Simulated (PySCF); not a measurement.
# N-tert-Butylacetamide (C6H13NO): NMR shifts and electronic excitations in gas and solvents, part 1 of 2

Aim: compute the NMR shifts and electronic excitations of N-tert-Butylacetamide (C6H13NO) (`CC(=O)NC(C)(C)C`), and see what a dielectric continuum does where one was used.

Programs: PySCF 2.14.0, with density-fitted response routines of our own. Each step states its level of theory. These are calculated values for one molecule, in the gas phase or a continuum, unless marked as measured. Atoms count from 0, in the outputs and in this text.

**The experiment to reproduce.**

From Pretsch, Buehlmann, Badertscher, Structure Determination of Organic Compounds, 4th ed. (2009), for a solution: 13C shift of C4 against TMS 49.9 ppm; 13C shift of C5, C6, C7 against TMS 28.6 ppm; 1H shift of H12, H13, H14, H15, H16 and 4 more against TMS 1.28 ppm.

How close the calculation comes is told below.

## Step 1: The starting structure

21 atoms, charge 0, multiplicity 1; geometry from: GFN2-xTB.

Bonds of the start (Å): C0–C1 1.52, C1–O2 1.21, C1–N3 1.35, N3–C4 1.46, C4–C5 1.53, C4–C6 1.53, C4–C7 1.53, C0–H8 1.09, C0–H9 1.09, C0–H10 1.09, N3–H11 1.01, C5–H12 1.09, C5–H13 1.09, C5–H14 1.09, C6–H15 1.09, C6–H16 1.09, C6–H17 1.09, C7–H18 1.09, C7–H19 1.09, C7–H20 1.09.

## Step 2: Optimising the geometry at PBE0-D3(BJ)/def2-SVP

What the job is given:

```
{"job": {"xc": "PBE0", "basis": "def2-SVP", "d3": "d3bj", "grid": 1, "kind": "geom"}, "charge": 0, "multiplicity": 1}
C      2.936809    -0.561846    -0.001615
C      1.456162    -0.868539     0.144991
O      1.034173    -1.979964     0.383293
N      0.675210     0.222910    -0.014730
C     -0.783800     0.252722     0.106888
C     -1.233746     1.690017    -0.152835
C     -1.181107    -0.182278     1.520324
C     -1.401473    -0.690072    -0.929084
H      3.503570    -1.479574     0.121072
H      3.245490     0.152298     0.759139
H      3.142018    -0.141272    -0.983521
H      1.127365     1.103318    -0.201095
H     -2.315172     1.758652    -0.075873
H     -0.941567     2.009913    -1.151388
H     -0.795217     2.368683     0.576363
H     -2.261499    -0.161074     1.632162
H     -0.737568     0.481241     2.259791
H     -0.827661    -1.193076     1.701489
H     -1.041833    -1.700780    -0.760425
H     -1.124230    -0.382285    -1.935170
H     -2.484843    -0.682052    -0.845545
```

Started as:

```sh
OMP_NUM_THREADS=1 python probes_run.py task.json out
```

One launch serves the whole session: the jobs run in the order shown.

Standard output:

```text
step   0  E = -365.79118175  max force = 0.011177
step   1  E = -365.79282418  max force = 0.003006
step   2  E = -365.79284246  max force = 0.001067
step   3  E = -365.79280818  max force = 0.001735
step   4  E = -365.79284539  max force = 0.000313
optimisation converged
```

It took 3.4 min on 1 thread of AMD EPYC, shared host; peak memory 0.72 GiB.

Relaxation path:

| step | energy from step 0 (eV) | largest force component (eV/Å) |
| --- | --- | --- |
| 0 | 0.0000 | 0.5747 |
| 1 | -0.0447 | 0.1546 |
| 2 | -0.0452 | 0.0549 |
| 3 | -0.0443 | 0.0892 |
| 4 | -0.0453 | 0.0161 |

Distances of close pairs at the start and the end, largest changes first:

| bond | before (Å) | after (Å) | change (Å) |
| --- | --- | --- | --- |
| C6–H15 | 1.086 | 1.100 | +0.014 |
| C7–H20 | 1.087 | 1.101 | +0.014 |
| C5–H14 | 1.088 | 1.102 | +0.014 |
| C5–H13 | 1.088 | 1.102 | +0.013 |
| C0–H10 | 1.088 | 1.101 | +0.013 |
| C0–H9 | 1.088 | 1.101 | +0.013 |
| C6–H16 | 1.088 | 1.101 | +0.013 |
| C5–H12 | 1.086 | 1.099 | +0.013 |

The end geometry stands in the next job.

| at the end point | value |
| --- | --- |
| point group (found at 0.08 Å tolerance) | Cs |
| rotational constants (GHz, main isotopes) | 3.309, 1.376, 1.245 |
| dipole moment (D) | 3.55 |

## Step 3: Nuclear shieldings: PBE0/pcSseg-1 in acetone

What the job is given:

```
{"job": {"kind": "nmr", "xc": "PBE0", "basis": "pcSseg-1", "solvent": "acetone", "pop": true}, "charge": 0, "multiplicity": 1}
C      2.614854    -0.558272     0.008549
C      1.137524    -0.854291     0.177189
O      0.727722    -1.969459     0.442897
N      0.326603     0.224446     0.007886
C     -1.135886     0.219355     0.127283
C     -1.598870     1.651892    -0.127193
C     -1.546422    -0.218538     1.535575
C     -1.740768    -0.717843    -0.921274
H      3.172002    -1.494623     0.122980
H      2.959073     0.161943     0.766829
H      2.823410    -0.129033    -0.983430
H      0.766013     1.111150    -0.199508
H     -2.693368     1.717924    -0.050921
H     -1.310273     1.988965    -1.135842
H     -1.167222     2.345735     0.612155
H     -2.642088    -0.201857     1.637127
H     -1.118399     0.459063     2.290225
H     -1.186965    -1.236443     1.735139
H     -1.378489    -1.742608    -0.766156
H     -1.459132    -0.394976    -1.935281
H     -2.838964    -0.714777    -0.849509
```

Method: GIAO PBE0/pcSseg-1 NMR shielding, non-relativistic, IEF-PCM acetone.

Standard output:

```text
coarse grid: 16728 points
cycle   1  E = -365.8007797243  dE =  8.630e-01  |g| = 8.622e-01  |ddm| = 3.818e+00
cycle   2  E = -365.5116783852  dE =  2.891e-01  |g| = 1.506e+00  |ddm| = 1.982e+00
cycle   3  E = -365.9412838823  dE = -4.296e-01  |g| = 2.143e-01  |ddm| = 1.461e+00
cycle   4  E = -365.9509285589  dE = -9.645e-03  |g| = 4.949e-02  |ddm| = 1.846e-01
cycle   5  E = -365.9513540722  dE = -4.255e-04  |g| = 2.097e-02  |ddm| = 4.342e-02
cycle   6  E = -365.9514484939  dE = -9.442e-05  |g| = 3.193e-03  |ddm| = 1.544e-02
cycle   7  E = -365.9514503993  dE = -1.905e-06  |g| = 8.624e-04  |ddm| = 2.478e-03
final grid: 159288 points
cycle   8  E = -366.0093378662  dE = -4.931e-05  |g| = 1.221e-02  |ddm| = 4.070e-02
cycle   9  E = -366.0092911818  dE =  4.668e-05  |g| = 1.981e-02  |ddm| = 2.455e-02
cycle  10  E = -366.0093695134  dE = -7.833e-05  |g| = 2.759e-03  |ddm| = 1.589e-02
cycle  11  E = -366.0093710585  dE = -1.545e-06  |g| = 1.959e-04  |ddm| = 2.049e-03
cycle  12  E = -366.0093710643  dE = -5.821e-09  |g| = 1.227e-04  |ddm| = 3.146e-04
cycle  13  E = -366.0093710675  dE = -3.191e-09  |g| = 1.888e-05  |ddm| = 1.041e-04
cycle  14  E = -366.0093710676  dE = -6.708e-11  |g| = 5.641e-06  |ddm| = 1.666e-05
converged SCF energy = -366.0093710676

GIAO shielding tensors (ppm)
atom      isotropic    diamagn.    paramagn.     s11        s22        s33       span
  0 C      159.114     249.598     -90.484    129.307    153.096    194.941     65.634
  1 C       10.858     247.850    -236.992    -69.413     10.300     91.687    161.101
  2 O      -69.997     405.677    -475.675   -378.666   -151.760    320.434    699.100
  3 N      108.271     333.924    -225.654     -2.649    132.878    194.584    197.233
  4 C      134.291     239.194    -104.903    116.424    128.896    157.553     41.129
  5 C      152.696     248.692     -95.997    133.195    138.625    186.266     53.071
  6 C      157.855     248.735     -90.880    133.902    152.898    186.765     52.863
  7 C      157.664     248.892     -91.228    133.770    152.551    186.671     52.902
  8 H       29.827      27.730       2.097     25.912     28.157     35.413      9.500
  9 H       28.992      28.782       0.210     25.150     28.298     33.527      8.377
 10 H       29.040      29.097      -0.056     25.102     28.479     33.541      8.439
 11 H       26.164      38.568     -12.403     20.259     26.592     31.642     11.383
 12 H       30.153      30.400      -0.247     26.493     27.837     36.130      9.637
 13 H       30.091      31.194      -1.103     26.695     27.637     35.940      9.245
 14 H       30.094      31.147      -1.052     26.693     27.647     35.943      9.251
 15 H       30.390      30.871      -0.481     26.648     27.974     36.547      9.899
 16 H       30.451      31.293      -0.841     27.227     27.914     36.212      8.985
 17 H       28.685      31.773      -3.088     23.519     29.216     33.320      9.801
 18 H       28.731      31.938      -3.207     23.608     29.220     33.364      9.756
 19 H       30.434      31.482      -1.047     27.196     27.913     36.192      8.996
 20 H       30.383      31.047      -0.664     26.643     27.959     36.546      9.903
```

Wall time 2 min (1 thread of AMD EPYC, shared host); peak memory 1.1 GiB.

The references, computed at this level on geometries of the same kind, shield at (ppm): 1H TMS 31.24, 13C TMS 185.4, 15N NH3 268.4, 17O H2O 342.8. Their shielding less the atom's gives the shift. The references are single molecules in the same continuum, so shifts against H2O, NH3, PH3, H3PO4 or CFCl3 are not on the usual liquid scales and can be off by tens of ppm. Atoms listed in one row are averaged.

| atoms | environment | σ (ppm) | δ (ppm) | measured |
| --- | --- | --- | --- | --- |
| C1 | amide carbonyl carbon | 10.9 | 174.6 | – |
| C4 | fully substituted sp3 carbon bonded to N | 134.3 | 51.1 | 49.9 |
| C5, C6, C7 | methyl carbon | 156.1 | 29.4 | 28.6 |
| C0 | methyl carbon α to a carbonyl | 159.1 | 26.3 | – |
| H11 | hydrogen on an amide-type nitrogen | 26.16 | 5.08 | – |
| H8, H9, H10 | hydrogen on a methyl carbon α to a carbonyl | 29.29 | 1.95 | – |
| H12, H13, H14, H15, H16 and 4 more | hydrogen on a methyl carbon | 29.93 | 1.31 | 1.28 |
| O2 | amide-type carbonyl oxygen | -70.0 | 412.8 | – |
| N3 | amide-type nitrogen | 108.3 | 160.2 | – |

Sources of the measured values: solution, not stated per compound (mostly CDCl3 or CCl4); Pretsch, Buehlmann, Badertscher, Structure Determination of Organic Compounds, 4th ed. (2009), against TMS.

Charges from the same density, by scheme (e):

| atoms | Mulliken | IAO | Hirshfeld | ESP fit |
| --- | --- | --- | --- | --- |
| C0 | -0.27 | -0.48 | -0.12 | -0.63 |
| C1 | 0.37 | 0.44 | 0.18 | 0.88 |
| O2 | -0.51 | -0.56 | -0.32 | -0.69 |
| N3 | -0.46 | -0.34 | -0.09 | -0.87 |
| C4 | -0.34 | 0.15 | 0.08 | 0.92 |
| C5, C6, C7 | -0.18 | -0.42 | -0.12 | -0.64 |

Mayer bond orders: C0–C1 1.01, C1–O2 1.83, C1–N3 1.21, N3–C4 0.86, C4–C5 1.04, C4–C6 1.01, C4–C7 1.01.

## Step 4: NMR shieldings: PBE0/pcSseg-1 in chloroform

Settings changed since step 3:

```diff
@@ -1,2 +1,2 @@
-{"job": {"kind": "nmr", "xc": "PBE0", "basis": "pcSseg-1", "solvent": "acetone", "pop": true}, "charge": 0, "multiplicity": 1}
+{"job": {"kind": "nmr", "xc": "PBE0", "basis": "pcSseg-1", "solvent": "chloroform", "pop": false}, "charge": 0, "multiplicity": 1}
 C      2.614854    -0.558272     0.008549
```

Method: GIAO PBE0/pcSseg-1 NMR shielding, non-relativistic, IEF-PCM chloroform.

Standard output:

```text
coarse grid: 16728 points
cycle   1  E = -365.7939611248  dE =  8.697e-01  |g| = 8.685e-01  |ddm| = 3.818e+00
cycle   2  E = -365.4724569262  dE =  3.215e-01  |g| = 1.559e+00  |ddm| = 2.102e+00
cycle   3  E = -365.9373080886  dE = -4.649e-01  |g| = 2.237e-01  |ddm| = 1.570e+00
cycle   4  E = -365.9478679472  dE = -1.056e-02  |g| = 5.294e-02  |ddm| = 1.961e-01
cycle   5  E = -365.9483615704  dE = -4.936e-04  |g| = 2.196e-02  |ddm| = 4.704e-02
cycle   6  E = -365.9484649306  dE = -1.034e-04  |g| = 3.478e-03  |ddm| = 1.646e-02
cycle   7  E = -365.9484672175  dE = -2.287e-06  |g| = 8.919e-04  |ddm| = 2.693e-03
final grid: 159288 points
cycle   8  E = -366.0063759719  dE = -4.861e-05  |g| = 1.238e-02  |ddm| = 4.075e-02
cycle   9  E = -366.0063246780  dE =  5.129e-05  |g| = 2.046e-02  |ddm| = 2.522e-02
cycle  10  E = -366.0064082286  dE = -8.355e-05  |g| = 2.880e-03  |ddm| = 1.665e-02
cycle  11  E = -366.0064099201  dE = -1.692e-06  |g| = 2.026e-04  |ddm| = 2.166e-03
cycle  12  E = -366.0064099265  dE = -6.413e-09  |g| = 1.241e-04  |ddm| = 3.314e-04
cycle  13  E = -366.0064099298  dE = -3.285e-09  |g| = 1.955e-05  |ddm| = 1.070e-04
cycle  14  E = -366.0064099299  dE = -7.401e-11  |g| = 4.820e-06  |ddm| = 1.750e-05
converged SCF energy = -366.0064099299

GIAO shielding tensors (ppm)
atom      isotropic    diamagn.    paramagn.     s11        s22        s33       span
  0 C      159.283     249.882     -90.599    129.536    153.593    194.722     65.186
  1 C       11.884     247.753    -235.870    -70.914     15.047     91.519    162.433
  2 O      -81.114     405.108    -486.222   -399.172   -164.943    320.774    719.947
  3 N      109.995     333.876    -223.881      1.306    131.379    197.301    195.995
  4 C      134.321     239.156    -104.834    116.239    129.179    157.545     41.305
  5 C      152.308     248.830     -96.521    132.697    138.082    186.147     53.450
  6 C      157.688     248.537     -90.849    133.588    152.910    186.565     52.977
  7 C      157.502     248.697     -91.195    133.465    152.569    186.472     53.008
  8 H       29.746      27.730       2.016     25.823     28.070     35.345      9.522
  9 H       29.097      28.951       0.146     25.281     28.421     33.589      8.308
 10 H       29.152      29.270      -0.119     25.238     28.607     33.610      8.372
 11 H       26.430      38.747     -12.318     20.536     26.848     31.904     11.368
 12 H       30.161      30.455      -0.294     26.533     27.837     36.113      9.580
 13 H       30.148      31.284      -1.135     26.795     27.696     35.954      9.159
 14 H       30.153      31.239      -1.086     26.794     27.708     35.958      9.164
 15 H       30.435      30.881      -0.446     26.687     28.028     36.590      9.903
 16 H       30.495      31.290      -0.796     27.270     27.969     36.245      8.976
 17 H       28.550      31.556      -3.006     23.382     29.034     33.235      9.853
 18 H       28.598      31.726      -3.128     23.473     29.042     33.280      9.808
 19 H       30.476      31.478      -1.001     27.239     27.966     36.224      8.986
 20 H       30.428      31.058      -0.630     26.682     28.013     36.589      9.907
```

Run time: 1.9 min. Hardware: 1 thread of AMD EPYC, shared host; peak memory 1.2 GiB.

In short: δ C1 173.3, C4 50.8, C5 29.3, C0 25.9, H11 4.82, H8 1.92 ppm (means over like atoms).

## Step 5: Shielding tensors: PBE0/pcSseg-1 in water

Settings changed since step 4:

```diff
@@ -1,2 +1,2 @@
-{"job": {"kind": "nmr", "xc": "PBE0", "basis": "pcSseg-1", "solvent": "chloroform", "pop": false}, "charge": 0, "multiplicity": 1}
+{"job": {"kind": "nmr", "xc": "PBE0", "basis": "pcSseg-1", "solvent": "water", "pop": false}, "charge": 0, "multiplicity": 1}
 C      2.614854    -0.558272     0.008549
```

Method: GIAO PBE0/pcSseg-1 NMR shielding, non-relativistic, IEF-PCM water.

Standard output:

```text
coarse grid: 16728 points
cycle   1  E = -365.8024405754  dE =  8.613e-01  |g| = 8.608e-01  |ddm| = 3.818e+00
cycle   2  E = -365.5205522594  dE =  2.819e-01  |g| = 1.494e+00  |ddm| = 1.956e+00
cycle   3  E = -365.9422929743  dE = -4.217e-01  |g| = 2.120e-01  |ddm| = 1.437e+00
cycle   4  E = -365.9517228423  dE = -9.430e-03  |g| = 4.872e-02  |ddm| = 1.818e-01
cycle   5  E = -365.9521338087  dE = -4.110e-04  |g| = 2.074e-02  |ddm| = 4.261e-02
cycle   6  E = -365.9522262056  dE = -9.240e-05  |g| = 3.127e-03  |ddm| = 1.521e-02
cycle   7  E = -365.9522280281  dE = -1.822e-06  |g| = 8.540e-04  |ddm| = 2.430e-03
final grid: 159288 points
cycle   8  E = -366.0101098128  dE = -4.948e-05  |g| = 1.217e-02  |ddm| = 4.068e-02
cycle   9  E = -366.0100642291  dE =  4.558e-05  |g| = 1.965e-02  |ddm| = 2.439e-02
cycle  10  E = -366.0101413080  dE = -7.708e-05  |g| = 2.730e-03  |ddm| = 1.570e-02
cycle  11  E = -366.0101428194  dE = -1.511e-06  |g| = 1.949e-04  |ddm| = 2.024e-03
cycle  12  E = -366.0101428252  dE = -5.743e-09  |g| = 1.225e-04  |ddm| = 3.117e-04
cycle  13  E = -366.0101428283  dE = -3.173e-09  |g| = 1.882e-05  |ddm| = 1.037e-04
cycle  14  E = -366.0101428284  dE = -6.514e-11  |g| = 5.855e-06  |ddm| = 1.659e-05
converged SCF energy = -366.0101428284

GIAO shielding tensors (ppm)
atom      isotropic    diamagn.    paramagn.     s11        s22        s33       span
  0 C      159.069     249.520     -90.451    129.243    152.968    194.996     65.753
  1 C       10.596     247.878    -237.282    -69.010      9.070     91.728    160.738
  2 O      -67.109     405.824    -472.932   -373.308   -148.339    320.321    693.629
  3 N      107.803     333.933    -226.131     -3.704    133.278    193.834    197.538
  4 C      134.282     239.205    -104.922    116.475    128.819    157.553     41.078
  5 C      152.800     248.653     -95.853    133.327    138.774    186.298     52.971
  6 C      157.898     248.787     -90.889    133.986    152.889    186.819     52.833
  7 C      157.706     248.944     -91.238    133.851    152.541    186.725     52.874
  8 H       29.851      27.733       2.118     25.939     28.183     35.432      9.493
  9 H       28.963      28.737       0.226     25.115     28.264     33.510      8.395
 10 H       29.010      29.050      -0.040     25.064     28.444     33.522      8.458
 11 H       26.094      38.519     -12.425     20.185     26.525     31.571     11.387
 12 H       30.152      30.386      -0.234     26.483     27.839     36.135      9.652
 13 H       30.075      31.169      -1.094     26.668     27.621     35.936      9.268
 14 H       30.078      31.121      -1.043     26.665     27.631     35.939      9.274
 15 H       30.377      30.868      -0.491     26.637     27.960     36.535      9.898
 16 H       30.438      31.292      -0.854     27.214     27.898     36.203      8.989
 17 H       28.723      31.834      -3.110     23.558     29.267     33.344      9.786
 18 H       28.768      31.997      -3.229     23.646     29.270     33.388      9.742
 19 H       30.421      31.481      -1.060     27.183     27.898     36.183      9.000
 20 H       30.371      31.044      -0.674     26.633     27.945     36.534      9.901
```

Run time: 1.8 min. Hardware: 1 thread of AMD EPYC, shared host; peak memory 1.1 GiB.

This run: δ C1 174.9, C4 51.2, C5 29.4, C0 26.4, H11 5.15, H8 1.96 ppm (means over like atoms).

## Step 6: NMR shieldings: WP04/pcSseg-1 in chloroform

Settings changed since step 5:

```diff
@@ -1,2 +1,2 @@
-{"job": {"kind": "nmr", "xc": "PBE0", "basis": "pcSseg-1", "solvent": "water", "pop": false}, "charge": 0, "multiplicity": 1}
+{"job": {"kind": "nmr", "xc": "WP04", "basis": "pcSseg-1", "solvent": "chloroform", "pop": false}, "charge": 0, "multiplicity": 1}
 C      2.614854    -0.558272     0.008549
```

With the program's defaults for keys left out, this is: GIAO WP04/pcSseg-1 NMR shielding, non-relativistic, IEF-PCM chloroform.

Standard output:

```text
coarse grid: 16728 points
cycle   1  E = -374.9088266344  dE =  7.591e-01  |g| = 1.249e+00  |ddm| = 3.924e+00
cycle   2  E = -374.1059311424  dE =  8.029e-01  |g| = 2.287e+00  |ddm| = 3.098e+00
cycle   3  E = -375.1618006904  dE = -1.056e+00  |g| = 5.058e-01  |ddm| = 2.593e+00
cycle   4  E = -375.2144505265  dE = -5.265e-02  |g| = 1.239e-01  |ddm| = 4.240e-01
cycle   5  E = -375.2166605739  dE = -2.210e-03  |g| = 6.917e-02  |ddm| = 1.138e-01
cycle   6  E = -375.2176961977  dE = -1.036e-03  |g| = 8.941e-03  |ddm| = 4.984e-02
cycle   7  E = -375.2177117497  dE = -1.555e-05  |g| = 2.688e-03  |ddm| = 7.248e-03
cycle   8  E = -375.2177133712  dE = -1.621e-06  |g| = 4.921e-04  |ddm| = 2.826e-03
final grid: 159288 points
cycle   9  E = -375.3041808110  dE = -9.446e-05  |g| = 1.086e-02  |ddm| = 5.185e-02
cycle  10  E = -375.3041395284  dE =  4.128e-05  |g| = 1.763e-02  |ddm| = 2.109e-02
cycle  11  E = -375.3042061513  dE = -6.662e-05  |g| = 4.135e-03  |ddm| = 1.454e-02
cycle  12  E = -375.3042094259  dE = -3.275e-06  |g| = 2.818e-04  |ddm| = 2.937e-03
cycle  13  E = -375.3042094374  dE = -1.150e-08  |g| = 1.841e-04  |ddm| = 4.446e-04
cycle  14  E = -375.3042094450  dE = -7.599e-09  |g| = 2.813e-05  |ddm| = 1.572e-04
cycle  15  E = -375.3042094452  dE = -1.456e-10  |g| = 1.051e-05  |ddm| = 2.278e-05
converged SCF energy = -375.3042094452

GIAO shielding tensors (ppm)
atom      isotropic    diamagn.    paramagn.     s11        s22        s33       span
  0 C      146.044     250.516    -104.472    118.655    140.025    179.451     60.796
  1 C       -1.549     250.893    -252.443    -86.368      2.873     78.847    165.214
  2 O      -80.515     408.317    -488.832   -382.538   -171.570    312.563    695.101
  3 N       96.465     336.940    -240.474    -14.072    121.842    181.625    195.697
  4 C      116.748     241.982    -125.234     98.699    111.547    139.997     41.298
  5 C      141.168     250.037    -108.869    123.032    128.062    172.409     49.377
  6 C      145.644     249.743    -104.099    123.536    140.929    172.466     48.930
  7 C      145.469     250.000    -104.531    123.450    140.579    172.378     48.928
  8 H       29.992      27.662       2.330     26.358     28.587     35.032      8.674
  9 H       29.473      29.768      -0.295     25.970     28.845     33.605      7.635
 10 H       29.521      30.214      -0.693     25.924     29.020     33.617      7.693
 11 H       26.664      40.198     -13.533     21.045     27.023     31.926     10.881
 12 H       30.484      30.009       0.474     27.099     28.334     36.018      8.919
 13 H       30.463      32.261      -1.798     27.377     28.208     35.804      8.427
 14 H       30.468      32.100      -1.633     27.377     28.219     35.807      8.430
 15 H       30.718      30.499       0.218     27.280     28.462     36.411      9.131
 16 H       30.737      32.200      -1.463     27.772     28.427     36.013      8.241
 17 H       28.986      32.682      -3.696     24.205     29.483     33.271      9.066
 18 H       29.032      32.925      -3.894     24.290     29.491     33.314      9.024
 19 H       30.721      32.557      -1.836     27.741     28.425     35.996      8.255
 20 H       30.711      30.730      -0.019     27.277     28.447     36.409      9.132
```

It took 1.7 min on 1 thread of AMD EPYC, shared host; peak memory 1.1 GiB.

Key values: δ C1 174.7, C4 56.4, C5 29.0, C0 27.1, H11 4.88, H8 1.89 ppm (means over like atoms).

(Continued in part 2 of 2.)
